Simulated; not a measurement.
# C: scans of the energy surface, part 2 of 2

Aim: for C, get the zone-centre phonons and freeze in mode 4 at growing amplitude.

DFT r2SCAN, scalar-relativistic, plane waves, PAW. Earlier steps stand in the parts before.

### 9 x = 0.105 Å

A COD entry behind a cell of this session may itself be a prediction, so a difference from it is no test against experiment.

input.yaml reads:

```yaml
crystal:
  lattice:
    - [1.2556695594, 0.7249611581, 10.3359979285]
    - [-1.2556695594, 0.7249611581, 10.3359979285]
    - [0.0, -1.4499223163, 10.3359979285]
  atoms:
    - { symbol: C, position: [-0.0181628678, 0.0363344369, 0.0562818348] }
    - { symbol: C, position: [0.9322015296, 0.9866988343, 1.0066462322] }
    - { symbol: C, position: [0.1300797711, 0.1029661888, 0.0930419288] }
    - { symbol: C, position: [0.9126878453, 0.885574263, 0.875650003] }
    - { symbol: C, position: [0.205001988, 0.1458732057, 0.1242305693] }
    - { symbol: C, position: [0.8882648126, 0.8291360303, 0.8074933939] }
    - { symbol: C, position: [0.3376223639, 0.3848291447, 0.4021080257] }
    - { symbol: C, position: [0.5879160077, 0.6351227885, 0.6524016695] }
    - { symbol: C, position: [0.4375268319, 0.4220651111, 0.4164057286] }
    - { symbol: C, position: [0.5868617175, 0.5713999967, 0.5657406142] }
basis:
  ecutwfc: 500
kpoints:
  mp_grid: { grid: [12, 12, 12] }
hamiltonian:
  xc: r2scan
scf:
  occupations: { method: gaussian, width: 0.05 }
output:
  forces: true
  stress: true
  eigenvalues: true
  write_density: true
  write_potential: true
  elf: true
  volumetric_format: npy
```

The run is started by

```
> dft run input.yaml --threads 2 --pin off --max-ram 5120MiB --backend cpu --events-out ev --progress --plain --runs-dir out
```

What it wrote, cut to the lines that bear on the results:

```text
[...]
SCF converged after 7 iterations
Free energy (F): -2515.317132 eV
[...]
E sigma→0 (E₀):  -2515.317132 eV
Fermi energy:    15.833537 eV
[...]
--- Forces (eV/Å), atoms counted from 1 ---
  atom   1  C      0.36875987     0.35373606     0.00090440
  atom   2  C      0.33865771     0.35368022    -0.00125943
  atom   3  C     -0.14868801    -0.17615968     0.02194384
  atom   4  C     -0.20369027    -0.17621378    -0.02313229
  atom   5  C     -0.37878880    -0.38297302     0.00802886
  atom   6  C     -0.38714729    -0.38295487    -0.00874525
  atom   7  C      0.28085583     0.30633627     0.00209465
  atom   8  C      0.33183954     0.30635942    -0.00102099
[...]
--- Stress (GPa, compression-positive) ---
       -0.053659      -0.353472       0.213144
       -0.353472      -0.052421       0.000074
        0.213144       0.000074       0.456852
  P = ⅓ Tr σ = 0.1169 GPa (1.169 kbar)
--- Band table (eV; the first three rows and the last of 868) ---
[...]
```

Run time: 60 s. Hardware: 2 threads of AMD EPYC 9R45 (Zen 5), shared host; peak memory 1.7 GiB.

Density in a lattice plane of the grid's cell (edges 10.44 and 2.51 Å, at 0.932 of the third edge), which holds C.

Ten even steps from ' ' (0.12 e/Å³) to '@' (1.86 e/Å³):
```
--==++--      ....    --@@@@%%@@@@%%::  ..++%%++
  ..::::              --@@%%++++##**::  ..--==..
    ::::      ........==##==....::--::....----..
..--++--    ..++**----==++::    ..--::....--==::
**%%@@++..  ::%%%%==--==++::....--++::  ..++%%##
%%@@@@++..  ..====::..==%%**==++%%##::  ..++@@@@
```
Columns run along the first of these edges and rows up along the second, over one cell in 24 and 6 even steps from the bottom left corner. Atoms in the plane (fractional): C at (0.07, 0.06), C at (0.93, 0.01), C at (0.67, 0.88), C at (0.52, 0.81).

ELF in the same plane.

Values, 6 rows by 12 columns:
```
0.68 0.68 0.20 0.17 0.24 0.13 0.35 0.90 0.07 0.43 0.23 0.60
0.14 0.50 0.23 0.12 0.10 0.11 0.53 0.79 0.56 0.54 0.29 0.76
0.05 0.50 0.22 0.16 0.37 0.28 0.88 0.34 0.57 0.51 0.38 0.56
0.40 0.68 0.20 0.37 0.62 0.60 0.69 0.07 0.39 0.50 0.34 0.76
0.87 0.20 0.22 0.54 0.63 0.64 0.77 0.24 0.66 0.54 0.24 0.56
0.93 0.21 0.21 0.40 0.56 0.35 0.88 0.74 0.35 0.44 0.22 0.04
```
Columns run along the first of these edges and rows up along the second, over one cell in 12 and 6 even steps from the bottom left corner. Atoms in the plane (fractional): C at (0.07, 0.06), C at (0.93, 0.01), C at (0.67, 0.88), C at (0.52, 0.81).

Both are smooth fields of the valence electrons: close to the nuclei they are not physical.

The highest ELF values outside the cores: 0.94 on the C–C line, 0.8 Å from C.

### 10 Point x = 0.075 Å

input.yaml reads:

```yaml
crystal:
  lattice:
    - [1.2556695594, 0.7249611581, 10.3359979285]
    - [-1.2556695594, 0.7249611581, 10.3359979285]
    - [0.0, -1.4499223163, 10.3359979285]
  atoms:
    - { symbol: C, position: [-0.0058826766, 0.0330439696, 0.047292111] }
    - { symbol: C, position: [0.9444817208, 0.983408367, 0.9976565084] }
    - { symbol: C, position: [0.1239701116, 0.1046032671, 0.09751451] }
    - { symbol: C, position: [0.9065781858, 0.8872113413, 0.8801225842] }
    - { symbol: C, position: [0.1916781594, 0.1494433149, 0.1339842889] }
    - { symbol: C, position: [0.874940984, 0.8327061395, 0.8172471135] }
    - { symbol: C, position: [0.3482597394, 0.3819788685, 0.3943209264] }
    - { symbol: C, position: [0.5985533832, 0.6322725123, 0.6446145702] }
    - { symbol: C, position: [0.4340427534, 0.4229986672, 0.418956251] }
    - { symbol: C, position: [0.583377639, 0.5723335528, 0.5682911366] }
basis:
  ecutwfc: 500
kpoints:
  mp_grid: { grid: [12, 12, 12] }
hamiltonian:
  xc: r2scan
scf:
  occupations: { method: gaussian, width: 0.05 }
output:
  forces: true
  stress: true
  eigenvalues: true
```

The run is started by

```
> dft run input.yaml --threads 2 --pin off --max-ram 5120MiB --backend cpu --events-out ev --progress --plain --runs-dir out
```

What it wrote, cut to the lines that bear on the results:

```text
[...]
SCF converged after 7 iterations
Free energy (F): -2515.394292 eV
[...]
E sigma→0 (E₀):  -2515.394292 eV
Fermi energy:    15.843537 eV
[...]
--- Forces (eV/Å), atoms counted from 1 ---
  atom   1  C      0.26022356     0.25252228     0.00053310
  atom   2  C      0.24480689     0.25250534    -0.00065786
  atom   3  C     -0.11172023    -0.12576654     0.01136341
  atom   4  C     -0.13981799    -0.12577756    -0.01179740
  atom   5  C     -0.27170461    -0.27383735     0.00425594
  atom   6  C     -0.27595102    -0.27383555    -0.00451730
  atom   7  C      0.20597633     0.21900919     0.00123830
  atom   8  C      0.23204960     0.21902002    -0.00085633
[...]
--- Stress (GPa, compression-positive) ---
       -0.025103      -0.180786       0.108766
       -0.180786      -0.024770       0.000025
        0.108766       0.000025       0.231575
  P = ⅓ Tr σ = 0.0606 GPa (0.606 kbar)
--- Band table (eV; the first three rows and the last of 868) ---
[...]
```

Wall time 36 s (2 threads of AMD EPYC 9R45 (Zen 5), shared host); peak memory 1.7 GiB.

### 11 x = 0.045 Å

input.yaml reads:

```yaml
crystal:
  lattice:
    - [1.2556695594, 0.7249611581, 10.3359979285]
    - [-1.2556695594, 0.7249611581, 10.3359979285]
    - [0.0, -1.4499223163, 10.3359979285]
  atoms:
    - { symbol: C, position: [0.0063975145, 0.0297535023, 0.0383023871] }
    - { symbol: C, position: [0.9567619119, 0.9801178997, 0.9886667845] }
    - { symbol: C, position: [0.1178604521, 0.1062403454, 0.1019870911] }
    - { symbol: C, position: [0.9004685263, 0.8888484196, 0.8845951653] }
    - { symbol: C, position: [0.1783543307, 0.153013424, 0.1437380084] }
    - { symbol: C, position: [0.8616171553, 0.8362762486, 0.827000833] }
    - { symbol: C, position: [0.3588971149, 0.3791285924, 0.3865338271] }
    - { symbol: C, position: [0.6091907587, 0.6294222362, 0.6368274709] }
    - { symbol: C, position: [0.4305586749, 0.4239322232, 0.4215067735] }
    - { symbol: C, position: [0.5798935605, 0.5732671088, 0.5708416591] }
basis:
  ecutwfc: 500
kpoints:
  mp_grid: { grid: [12, 12, 12] }
hamiltonian:
  xc: r2scan
scf:
  occupations: { method: gaussian, width: 0.05 }
output:
  forces: true
  stress: true
  eigenvalues: true
```

The run is started by

```
> dft run input.yaml --threads 2 --pin off --max-ram 5120MiB --backend cpu --events-out ev --progress --plain --runs-dir out
```

What it wrote, cut to the lines that bear on the results:

```text
[...]
SCF converged after 7 iterations
Free energy (F): -2515.445744 eV
[...]
E sigma→0 (E₀):  -2515.445744 eV
Fermi energy:    15.850022 eV
[...]
--- Forces (eV/Å), atoms counted from 1 ---
  atom   1  C      0.15423161     0.15145339     0.00024261
  atom   2  C      0.14866730     0.15145226    -0.00027053
  atom   3  C     -0.07036507    -0.07542838     0.00421868
  atom   4  C     -0.08049657    -0.07543581    -0.00431170
  atom   5  C     -0.16365261    -0.16441080     0.00170905
  atom   6  C     -0.16517667    -0.16441335    -0.00176409
  atom   7  C      0.12677420     0.13148205     0.00047681
  atom   8  C      0.13617650     0.13147904    -0.00039178
[...]
--- Stress (GPa, compression-positive) ---
       -0.006349      -0.065186       0.039160
       -0.065186      -0.006310       0.000001
        0.039160       0.000001       0.083918
  P = ⅓ Tr σ = 0.0238 GPa (0.238 kbar)
--- Band table (eV; the first three rows and the last of 868) ---
[...]
```

It took 37 s on 2 threads of AMD EPYC 9R45 (Zen 5), shared host; peak memory 1.7 GiB.

### 12 Point x = 0.015 Å

input.yaml reads:

```yaml
crystal:
  lattice:
    - [1.2556695594, 0.7249611581, 10.3359979285]
    - [-1.2556695594, 0.7249611581, 10.3359979285]
    - [0.0, -1.4499223163, 10.3359979285]
  atoms:
    - { symbol: C, position: [0.0186777057, 0.026463035, 0.0293126632] }
    - { symbol: C, position: [0.9690421031, 0.9768274324, 0.9796770606] }
    - { symbol: C, position: [0.1117507926, 0.1078774237, 0.1064596723] }
    - { symbol: C, position: [0.8943588668, 0.8904854979, 0.8890677465] }
    - { symbol: C, position: [0.165030502, 0.1565835331, 0.1534917279] }
    - { symbol: C, position: [0.8482933266, 0.8398463577, 0.8367545525] }
    - { symbol: C, position: [0.3695344904, 0.3762783162, 0.3787467278] }
    - { symbol: C, position: [0.6198281342, 0.62657196, 0.6290403716] }
    - { symbol: C, position: [0.4270745964, 0.4248657792, 0.424057296] }
    - { symbol: C, position: [0.576409482, 0.5742006648, 0.5733921816] }
basis:
  ecutwfc: 500
kpoints:
  mp_grid: { grid: [12, 12, 12] }
hamiltonian:
  xc: r2scan
scf:
  occupations: { method: gaussian, width: 0.05 }
output:
  forces: true
  stress: true
  eigenvalues: true
```

The run is started by

```
> dft run input.yaml --threads 2 --pin off --max-ram 5120MiB --backend cpu --events-out ev --progress --plain --runs-dir out
```

What it wrote, cut to the lines that bear on the results:

```text
Warning: RAYON_NUM_THREADS=2 ignored (pool sized by the plan → 2); use --threads N
[...]
Pseudopotentials: kind: paw
Pseudopotential: C, paw, valence charge 4, recommended cutoff 500 eV (meta_gga), C.paw
Functional definition: r2SCAN
[...]
Crystal: 10 atoms, lattice volume = 56.454 Å³
Basis set: ecut = 500 eV, 1435 PW (Γ), FFT grids on a1−a3, a2−a3, a3, exchange–correlation on 80×80×320 points (64 copies of the dense FFT grid, shifted against one another)
[...]
  atom   5  C     -0.05473924    -0.05482187     0.00041753
  atom   6  C     -0.05491243    -0.05482128    -0.00041389
  atom   7  C      0.04331011     0.04383559     0.00004210
  atom   8  C      0.04435943     0.04383738    -0.00004406
[...]
--- Stress (GPa, compression-positive) ---
        0.002950      -0.007245       0.004357
       -0.007245       0.002949       0.000002
        0.004357       0.000002       0.010885
  P = ⅓ Tr σ = 0.0056 GPa (0.056 kbar)
--- Band table (eV; the first three rows and the last of 868) ---
[...]
```

Run time: 37 s. Hardware: 2 threads of AMD EPYC 9R45 (Zen 5), shared host; peak memory 1.7 GiB.

### 13 The scan collected

All points in order; energies are free energies above the reference cell:

```tsv
x (Å)	ΔE (meV/cell)	force along the mode (eV/Å)	pressure (GPa)	gap on the mesh (eV)
-0.120	205.8	3.428	0.2	4.69
-0.060	51.5	1.715	0.0	4.73
0.000	0.0	0.000	0.0	4.74
0.015	3.2	-0.429	0.0	4.74
0.030	12.9	-0.858	0.0	4.74
0.045	28.9	-1.287	0.0	4.73
0.075	80.4	-2.144	0.1	4.72
0.090	115.8	-2.572	0.1	4.71
0.105	157.6	-3.000	0.1	4.70
```

Not run, since symmetry makes them alike: 0.120 repeats -0.120, -0.090 repeats 0.090, 0.060 repeats -0.060, -0.030 repeats 0.030. Energy, pressure and gap are the same there.

### 14 Results

What follows sums up all 2 parts.

```
                                                               quantity                   value
                                                                  modes  30 from 0 to 1338 cm⁻¹
                   harmonic wavenumber of the mode (frozen normal mode)                342 cm⁻¹
the same from the force at an amplitude of 0.015 Å (frozen normal mode)                342 cm⁻¹
```

Normal modes: no mode of this cell is imaginary beyond 10 cm⁻¹; other wave vectors were not probed. Frozen normal mode: the force at the smallest amplitude gives 342 cm⁻¹ against 342 cm⁻¹ from the phonon run, so the curve is close to a parabola there. No sampled point lies below the undisturbed cell. The gap on the mesh stays between 4.69 and 4.74 eV.
